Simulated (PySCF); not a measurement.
# LiNb (quintet) at other levels of theory, part 2 of 2

PySCF 2.14.0; each run moves one setting of the base script, with the edits that it forces.

## 6. Pw6b95

Run 4 changes functional: m06l → pw6b95.

The input, input.py:

```python
from pyscf import gto, dft

mol = gto.M(
    atom='Li 0 0 0; Nb 0 0 2.381',
    basis='def2-svp',
    ecp={'Nb': 'def2-svp'},
    charge=0,
    spin=4,
    verbose=4,
)
mf = dft.UKS(mol, xc='pw6b95')
mf.kernel()
mf.dip_moment()
print('orbital energies (hartree):', [e[max(0, n-3):n+3].round(4) for e, n in zip(mf.mo_energy, mol.nelec)])
```

Command:

```
> python input.py
```

Output:

```text
PySCF version 2.14.0

[INPUT] verbose = 4
[INPUT] num. atoms = 2
[INPUT] num. electrons = 16
[INPUT] charge = 0
[INPUT] spin (= nelec alpha-beta = 2S) = 4
[INPUT] symmetry False subgroup None
[INPUT] Mole.unit = angstrom
[INPUT] Symbol           X                Y                Z      unit          X                Y                Z       unit  Magmom
[INPUT]  1 Li     0.000000000000   0.000000000000   0.000000000000 AA    0.000000000000   0.000000000000   0.000000000000 Bohr   0.0
[INPUT]  2 Nb     0.000000000000   0.000000000000   2.381000000000 AA    0.000000000000   0.000000000000   4.499437902589 Bohr   0.0

nuclear repulsion = 8.6677493598824
number of shells = 16
number of NR pGTOs = 73
number of NR cGTOs = 40
basis = def2-svp
ecp = {'Nb': 'def2-svp'}

******** <class 'pyscf.dft.uks.UKS'> ********
method = UKS
initial guess = minao
damping factor = 0
level_shift factor = 0
DIIS = <class 'pyscf.scf.diis.CDIIS'>
diis_start_cycle = 1
diis_space = 8
diis_damp = 0
SCF conv_tol = 1e-09
SCF conv_tol_grad = None
SCF max_cycles = 50
direct_scf = True
direct_scf_tol = 1e-13
number electrons alpha = 10  beta = 6
XC library pyscf.dft.libxc version 7.0.0
    S. Lehtola, C. Steigemann, M. J.T. Oliveira, and M. A.L. Marques.,  SoftwareX 7, 1–5 (2018)
XC functionals = pw6b95
    Y. Zhao and D. G. Truhlar.,  J. Phys. Chem. A 109, 5656 (2005)
radial grids:
    Treutler-Ahlrichs [JCP 102, 346 (1995); DOI:10.1063/1.469408] (M4) radial grids

becke partition: Becke, JCP 88, 2547 (1988); DOI:10.1063/1.454033
pruning grids: <function nwchem_prune>
grids dens level: 3
symmetrized grids: False
atomic radii adjust function: <function treutler_atomic_radii_adjust>
small_rho_cutoff = 0
Set gradient conv threshold to 3.16228e-05
tot grids = 36160
init E= -57.3059453202188
[... the frontier-level lines of each cycle are left out ...]

cycle= 1 E= -63.3074512207284  delta_E=   -6  |g|= 0.899  |ddm|= 2.71

cycle= 2 E= -60.2785678928664  delta_E= 3.03  |g|= 1.69  |ddm|=   14
cycle= 3 E= -64.2809855545188  delta_E=   -4  |g|= 0.234  |ddm|= 13.8
cycle= 4 E= -64.2232656322422  delta_E= 0.0577  |g|= 0.353  |ddm|=  1.2
cycle= 5 E= -64.3078071684569  delta_E= -0.0845  |g|= 0.16  |ddm|= 0.334
cycle= 6 E= -64.3330157798274  delta_E= -0.0252  |g|= 0.0392  |ddm|= 0.282
cycle= 7 E= -64.3343998107233  delta_E= -0.00138  |g|= 0.00327  |ddm|= 0.072
cycle= 8 E= -64.3344406513701  delta_E= -4.08e-05  |g|= 0.00127  |ddm|= 0.0195
cycle= 9 E= -64.3344506386457  delta_E= -9.99e-06  |g|= 0.00052  |ddm|= 0.0101
cycle= 10 E= -64.334453380938  delta_E= -2.74e-06  |g|= 0.00024  |ddm|= 0.00577
cycle= 11 E= -64.3344542152509  delta_E= -8.34e-07  |g|= 8.43e-05  |ddm|= 0.00396
cycle= 12 E= -64.3344543227339  delta_E= -1.07e-07  |g|= 3.23e-05  |ddm|= 0.00148
cycle= 13 E= -64.3344543410005  delta_E= -1.83e-08  |g|= 1.31e-05  |ddm|= 0.000566
cycle= 14 E= -64.3344543434907  delta_E= -2.49e-09  |g|= 5.02e-06  |ddm|= 0.000246
cycle= 15 E= -64.3344543437213  delta_E= -2.31e-10  |g|= 1.04e-06  |ddm|= 8.85e-05
Extra cycle  E= -64.3344543437286  delta_E= -7.3e-12  |g|= 5.62e-07  |ddm|= 1.11e-05
converged SCF energy = -64.3344543437286  <S^2> = 6.0226477  2S+1 = 5.0090509
Dipole moment(X, Y, Z, Debye): -0.00000,  0.00000, -2.50673
orbital energies (hartree): [array([-0.171 , -0.1488, -0.1488, -0.0598, -0.0522, -0.0262]), array([-1.2785, -1.2785, -0.1498, -0.0451, -0.0256, -0.0256])]
```

Wall time 6.1 s (1 thread, shared host).

This run: E(SCF) = -64.334454 Eh, 15 cycles, ⟨S²⟩ = 6.023, μ = 2.51 D.

## 7. MP2 (UHF)

Run 5 changes step after the SCF: none → mp2; SCF type: UKS → UHF; functional: m06l → none (Hartree–Fock).

The input, input.py:

```python
from pyscf import gto, scf, mp

mol = gto.M(
    atom='Li 0 0 0; Nb 0 0 2.381',
    basis='def2-svp',
    ecp={'Nb': 'def2-svp'},
    charge=0,
    spin=4,
    verbose=4,
)
mf = scf.UHF(mol)
mf.kernel()
mp.MP2(mf).kernel()
mf.dip_moment()
print('orbital energies (hartree):', [e[max(0, n-3):n+3].round(4) for e, n in zip(mf.mo_energy, mol.nelec)])
```

Command:

```
> python input.py
```

Output:

```text
PySCF version 2.14.0

[INPUT] verbose = 4
[INPUT] num. atoms = 2
[INPUT] num. electrons = 16
[INPUT] charge = 0
[INPUT] spin (= nelec alpha-beta = 2S) = 4
[INPUT] symmetry False subgroup None
[INPUT] Mole.unit = angstrom
[INPUT] Symbol           X                Y                Z      unit          X                Y                Z       unit  Magmom
[INPUT]  1 Li     0.000000000000   0.000000000000   0.000000000000 AA    0.000000000000   0.000000000000   0.000000000000 Bohr   0.0
[INPUT]  2 Nb     0.000000000000   0.000000000000   2.381000000000 AA    0.000000000000   0.000000000000   4.499437902589 Bohr   0.0

nuclear repulsion = 8.6677493598824
number of shells = 16
number of NR pGTOs = 73
number of NR cGTOs = 40
basis = def2-svp
ecp = {'Nb': 'def2-svp'}

******** <class 'pyscf.scf.uhf.UHF'> ********
method = UHF
initial guess = minao
damping factor = 0
level_shift factor = 0
DIIS = <class 'pyscf.scf.diis.CDIIS'>
diis_start_cycle = 1
diis_space = 8
diis_damp = 0
SCF conv_tol = 1e-09
SCF conv_tol_grad = None
SCF max_cycles = 50
direct_scf = True
direct_scf_tol = 1e-13
number electrons alpha = 10  beta = 6
Set gradient conv threshold to 3.16228e-05
init E= -56.2480871712551

[... the frontier-level lines of each cycle are left out ...]

cycle= 1 E= -63.4973461296777  delta_E= -7.25  |g|= 0.573  |ddm|=  2.3
cycle= 2 E= -63.6673621070597  delta_E= -0.17  |g|= 0.279  |ddm|= 1.84
cycle= 3 E= -63.7190593833603  delta_E= -0.0517  |g|= 0.0369  |ddm|= 0.559
cycle= 4 E= -63.7230832039445  delta_E= -0.00402  |g|= 0.0216  |ddm|= 0.149
cycle= 5 E= -63.725194368827  delta_E= -0.00211  |g|= 0.0138  |ddm|= 0.101
cycle= 6 E= -63.7267583140705  delta_E= -0.00156  |g|= 0.00692  |ddm|= 0.119
cycle= 7 E= -63.7273858678333  delta_E= -0.000628  |g|= 0.00499  |ddm|= 0.087
cycle= 8 E= -63.7277668351431  delta_E= -0.000381  |g|= 0.00426  |ddm|= 0.0713
cycle= 9 E= -63.7283466785923  delta_E= -0.00058  |g|= 0.00298  |ddm|= 0.15
cycle= 10 E= -63.7285204640406  delta_E= -0.000174  |g|= 0.00142  |ddm|= 0.089
cycle= 11 E= -63.7285431309092  delta_E= -2.27e-05  |g|= 0.000629  |ddm|= 0.0245
cycle= 12 E= -63.7285483499855  delta_E= -5.22e-06  |g|= 0.000177  |ddm|= 0.0183
cycle= 13 E= -63.7285485066525  delta_E= -1.57e-07  |g|= 0.000108  |ddm|= 0.00207
cycle= 14 E= -63.7285485796628  delta_E= -7.3e-08  |g|= 6.9e-05  |ddm|= 0.000877
cycle= 15 E= -63.7285486144316  delta_E= -3.48e-08  |g|= 3.58e-05  |ddm|= 0.0015
cycle= 16 E= -63.7285486233909  delta_E= -8.96e-09  |g|= 2.06e-05  |ddm|= 0.0014
cycle= 17 E= -63.7285486283361  delta_E= -4.95e-09  |g|= 2.64e-06  |ddm|= 0.000642
cycle= 18 E= -63.7285486283899  delta_E= -5.38e-11  |g|= 8.89e-07  |ddm|= 4.24e-05
Extra cycle  E= -63.728548628393  delta_E= -3.04e-12  |g|= 5.21e-07  |ddm|= 6.43e-06
converged SCF energy = -63.728548628393  <S^2> = 6.4096475  2S+1 = 5.1612586

******** <class 'pyscf.mp.ump2.UMP2'> ********
nocc = (np.int64(10), np.int64(6)), nmo = (40, 40)
E(UMP2) = -63.9323186580639  E_corr = -0.20377002967097
E(SCS-UMP2) = -63.9060258438166  E_corr = -0.177477215423578
E_corr(same-spin) = -0.0773617155941383
E_corr(oppo-spin) = -0.126408314076832
Dipole moment(X, Y, Z, Debye): -0.00000, -0.00000,  1.46104
orbital energies (hartree): [array([-0.3037, -0.3037, -0.2463,  0.0159,  0.0234,  0.0234]), array([-1.512 , -1.4781, -0.1712,  0.015 ,  0.0444,  0.0444])]
```

Run time: 1.4 s. Hardware: 1 thread, shared host.

This run: E(SCF) = -63.728549 Eh, E(MP2) − E(SCF) = -0.20377 Eh, ⟨S²⟩ = 6.410, μ = 1.46 D (reversed against the base) (of the SCF density).

⟨S²⟩ = 6.41 against 6.00 for a pure state: the determinant is spin-contaminated.

## 8. Side by side

What follows sums up all 2 parts.

| run | E(SCF) (hartree) | from base (eV) | cycles | gap, α spin (eV) | SCF dipole (D) | after the SCF |
| --- | --- | --- | --- | --- | --- | --- |
| base | -64.333589 | 0 | 23 | 0.60 | 3.31 | n/a |
| gradient | -64.333589 | 0.0000 | 23 | 0.60 | 3.31 | n/a |
| ROKS | -64.330843 | +0.0747 | 33 | n/a | 3.39 | n/a |
| o3lyp | -64.378030 | not comparable | 15 | 0.94 | 2.17 | n/a |
| pw6b95 | -64.334454 | not comparable | 15 | 2.42 | 2.51 | n/a |
| MP2 (UHF) | -63.728549 | not comparable | 18 | 7.13 | 1.46 | MP2 correlation -5.545 eV |

Wall time on 1 thread, shared host, start-up included: base 8.4 s; gradient 10 s; ROKS 11 s; o3lyp 3.8 s; pw6b95 6.1 s; MP2 (UHF) 1.4 s.

In words: The α-spin gap between the frontier levels is 0.6 eV with m06l (0 % exact exchange) and 2.4 eV with pw6b95 (28 %): exact exchange opens it. A lower total energy from another functional means nothing by itself.
